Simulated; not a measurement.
# W(NH)2F2 (F₂H₂N₂W): trial inputs and their diagnosis

3 inputs were typed for W(NH)2F2 (F₂H₂N₂W). Each is run as it stands; the log then has to tell whether the result can be used.

Computed with an electronic-structure code, Gaussian basis. Level: the settings change from run to run.

**1. The geometry**

An earlier PBE-D4/def2-SVP relaxation fixed the geometry. W takes a core potential in def2 sets; no spin-orbit term is included.

7 atoms, charge 0, spin multiplicity 1.

Atoms are counted from 1 here; the program's logs count them from 0.

Bond lengths: W1–N2 1.758 Å, W1–N4 1.758 Å, W1–F6 1.889 Å, W1–F7 1.889 Å, N2–H3 1.024 Å, N4–H5 1.024 Å. Angles: N2–W1–N4 109.3°, N2–W1–F6 107.2°, N2–W1–F7 107.2°, N4–W1–F6 107.2°, N4–W1–F7 107.2°, F6–W1–F7 118.4°, W1–N2–H3 155.3°, W1–N4–H5 155.3°.

**2. Attempt 1**

in.yaml reads:

```yaml
crystal:
  periodic: [false, false, false]
  atoms:
    - {symbol: W, position_ang: [-0.420517, 0.007958, -0.295209]}
    - {symbol: N, position_ang: [-0.412170, -0.009604, 1.321925]}
    - {symbol: H, position_ang: [-0.013919, -0.023326, 2.175392]}
    - {symbol: N, position_ang: [1.103338, -0.003561, -0.836699]}
    - {symbol: H, position_ang: [2.041372, -0.015167, -0.752100]}
    - {symbol: F, position_ang: [-1.131946, 1.514429, -0.790481]}
    - {symbol: F, position_ang: [-1.166166, -1.470720, -0.822837]}
basis:
  gaussian: {orbitals: def2-mTZVP, fitting: {mean_field: cc-pVTZ-jkfit}}
hamiltonian: {xc: {name: LC-wPBE}}
accuracy: high
scf: {lower_state_search: off}
output: {forces: true}
```

Started as:

```sh
dft run in.yaml --threads 4 --pin off --events-out ev --progress --plain --max-ram 3916MiB
```

The log of the run:

```text
Functional definition: LC-wPBE
  name "LC-wPBE"
  cite "Vydrov & Scuseria, J. Chem. Phys. 125, 234109 (2006) doi:10.1063/1.2409292"
  cite "Heyd & Scuseria, J. Chem. Phys. 120, 7274 (2004) doi:10.1063/1.1668634"
  cite "Ernzerhof & Perdew, J. Chem. Phys. 109, 3313 (1998) doi:10.1063/1.476928"
  cite "Perdew, Burke & Ernzerhof, Phys. Rev. Lett. 77, 3865 (1996) doi:10.1103/PhysRevLett.77.3865"
  parent pbe
  parameter omega = 0.4/bohr
  exchange = pbe_x_sr(omega) + exact_x_lr(omega)
  correlation = pbe_c
these checks for a lower state are left out or cut short: stability, starts, cluster_reference, orbital_swaps, neighbouring_geometries, increment
Error: <dir> the basis set cc-pVTZ-JKFIT has no functions for W
```

Wall time 0.1 s (4 threads of Arm Neoverse V2, shared host).

What is wrong: The program refused the input. The fitting set named has no entry for an element of this molecule. Cure: leave the fitting key out, or name a set that covers all elements and suits the basis. Its coordinates are also moved off the relaxed structure.

**3. Attempt 2**

in.yaml reads:

```yaml
crystal:
  periodic: [false, false, false]
  atoms:
    - {symbol: W, position_ang: [-0.148011, -0.010439, 1.736875]}
    - {symbol: N, position_ang: [-0.448011, -0.010439, 1.436875]}
    - {symbol: H, position_ang: [-0.015130, -0.025354, 2.364557]}
    - {symbol: N, position_ang: [1.199281, -0.003870, -0.909456]}
    - {symbol: H, position_ang: [2.218882, -0.016486, -0.817500]}
    - {symbol: F, position_ang: [-1.230376, 1.646119, -0.859219]}
    - {symbol: F, position_ang: [-1.267572, -1.598609, -0.894388]}
basis:
  gaussian: {orbitals: def2-TZVP}
total_charge: -1
magnetization: {spin_polarized: true, initial_magnetization: 1}
hamiltonian: {xc: {name: r2SCAN0}}
output: {forces: true}
```

Launched as before.

The log of the run:

```text
Functional definition: r2SCAN0
  name "r2SCAN0"
  cite "Bursch, Neugebauer, Ehlert & Grimme, J. Chem. Phys. 156, 134105 (2022) doi:10.1063/5.0086040"
  cite "Furness, Kaplan, Ning, Perdew & Sun, J. Phys. Chem. Lett. 11, 8208 (2020) doi:10.1021/acs.jpclett.0c02405"
  cite "Furness, Kaplan, Ning, Perdew & Sun, J. Phys. Chem. Lett. 11, 9248 (2020) doi:10.1021/acs.jpclett.0c03077"
  parent r2scan
  parameter a = 0.25
  parameter k0 = 0.174
  parameter k1 = 0.065
  parameter a1 = 4.9479
  exchange = (1 - a)*r2scan_x(k0 = k0, k1 = k1, a1 = a1) + a*exact_x
  correlation = r2scan_c
1110 factors; their error is unknown
mean field evaluation 1: about -8984.4579 eV, gradient 8.6e1 eV
mean field evaluation 2: about -8796.8338 eV, gradient 1.9e2 eV
mean field evaluation 4: about -8971.0590 eV, gradient 7.8e1 eV
mean field evaluation 8: about -8999.7740 eV, gradient 4.2e1 eV
mean field evaluation 16: about -9010.3164 eV, gradient 1.2e0 eV
mean field evaluation 32: about -9010.4776 eV, gradient 6.3e-2 eV
mean field evaluation 64: about -8856.6705 eV, gradient 1.9e2 eV
mean field evaluation 96: about -8570.6700 eV, gradient 2.6e2 eV
Error: SIGTERM received: run cancelled behind 107 evaluations of the mean field
```

It took 91 s on 4 threads of Arm Neoverse V2, shared host.

Diagnosis: The run hit its time limit. One atom was put on top of another. The shortest distance is 0.42 Å (W1–N2), against 1.02 Å in the relaxed molecule. It also asks for charge -1 and multiplicity 2, another species or state than the molecule above. Fix: restore the atom's position, and set charge and spin to those of the species named.

**4. Attempt 3**

in.yaml reads:

```yaml
crystal:
  periodic: [false, false, false]
  atoms:
    - {symbol: W, position_ang: [-0.457084, 0.008650, -0.320879]}
    - {symbol: N, position_ang: [-0.448011, -0.010439, 1.436875]}
    - {symbol: H, position_ang: [-0.015130, -0.025354, 2.364557]}
    - {symbol: N, position_ang: [1.199281, -0.003870, -0.909456]}
    - {symbol: H, position_ang: [2.218882, -0.016486, -0.817500]}
    - {symbol: F, position_ang: [-1.230376, 1.646119, -0.859219]}
    - {symbol: F, position_ang: [-1.267572, -1.598609, -0.894388]}
basis:
  gaussian: {orbitals: cc-pVTZ-rifit}
magnetization: {spin_polarized: true, initial_magnetization: 2}
hamiltonian: {xc: {name: wB97M-V}}
scf: {omitted_lower_state_checks: [starts]}
```

Same command.

The log of the run:

```text
Functional definition: wB97M-V
  name "wB97M-V"
  cite "Mardirossian & Head-Gordon, J. Chem. Phys. 144, 214110 (2016) doi:10.1063/1.4952647"
  cite "Becke, J. Chem. Phys. 107, 8554 (1997) doi:10.1063/1.475007"
  cite "Vydrov & Van Voorhis, J. Chem. Phys. 133, 244103 (2010) doi:10.1063/1.3521275"
  # Of w^i u^j: cxij and so on, Table III.
  parameter omega = 0.3/bohr
  parameter cx = 0.15
  parameter cx01 = 1.007
  parameter cx10 = 0.259
  parameter css00 = 0.443
  parameter css04 = -1.437
  parameter css10 = -4.535
  parameter css20 = -3.390
  parameter css43 = 4.278
  parameter cos00 = 1.000
  parameter cos10 = 1.358
  parameter cos20 = 2.924
  parameter cos21 = -8.812
  parameter cos60 = -1.390
  parameter cos61 = 9.142
  parameter b = 6.0
  parameter c = 0.01
  gx(w, u) = 1 - cx + cx01*u + cx10*w
  gss(w, u) = css00 + css04*u^4 + css10*w + css20*w^2 + css43*w^4*u^3
  gos(w, u) = cos00 + cos10*w + (cos20 + cos21*u)*w^2 + (cos60 + cos61*u)*w^6
  exchange = spin_sum(e_x_unif_sr(omega)*gx(b97_w, b97_u_x)) + cx*exact_x_sr(omega) + exact_x_lr(omega)
  correlation = spin_sum(e_c_pw_mod_same_spin*gss(b97_w, b97_u_same))
      + integral(e_c_pw_mod_opposite_spin*gos(b97_w_opposite, b97_u_opposite)) + vv10(b, c)
these checks for a lower state are left out or cut short: starts
Error: <dir> the basis set cc-pVTZ-RIFIT has no functions for W
```

Wall time 0.1 s (4 threads of Arm Neoverse V2, shared host).

Diagnosis: Refused before any calculation. The basis set is misnamed or doesn't suit the job. It also asks for charge 0 and multiplicity 3, another species or state than the molecule above. Fix: name an orbital basis set that the library holds for every element here, and set charge and spin to those of the species named.

**5. How the tries ended**

```csv
attempt,level,ended,cause,time
1,LC-wPBE/def2-mTZVP,refused,the fitting set named has no entry for an element of this molecule,0.1 s
2,r2SCAN0/def2-TZVP,timeout,one atom was put on top of another,91 s
3,wB97M-V/cc-pVTZ-rifit,refused,the basis set is misnamed or doesn't suit the job,0.1 s
```

2 refused, 1 timeout. A refusal costs next to no computing time.
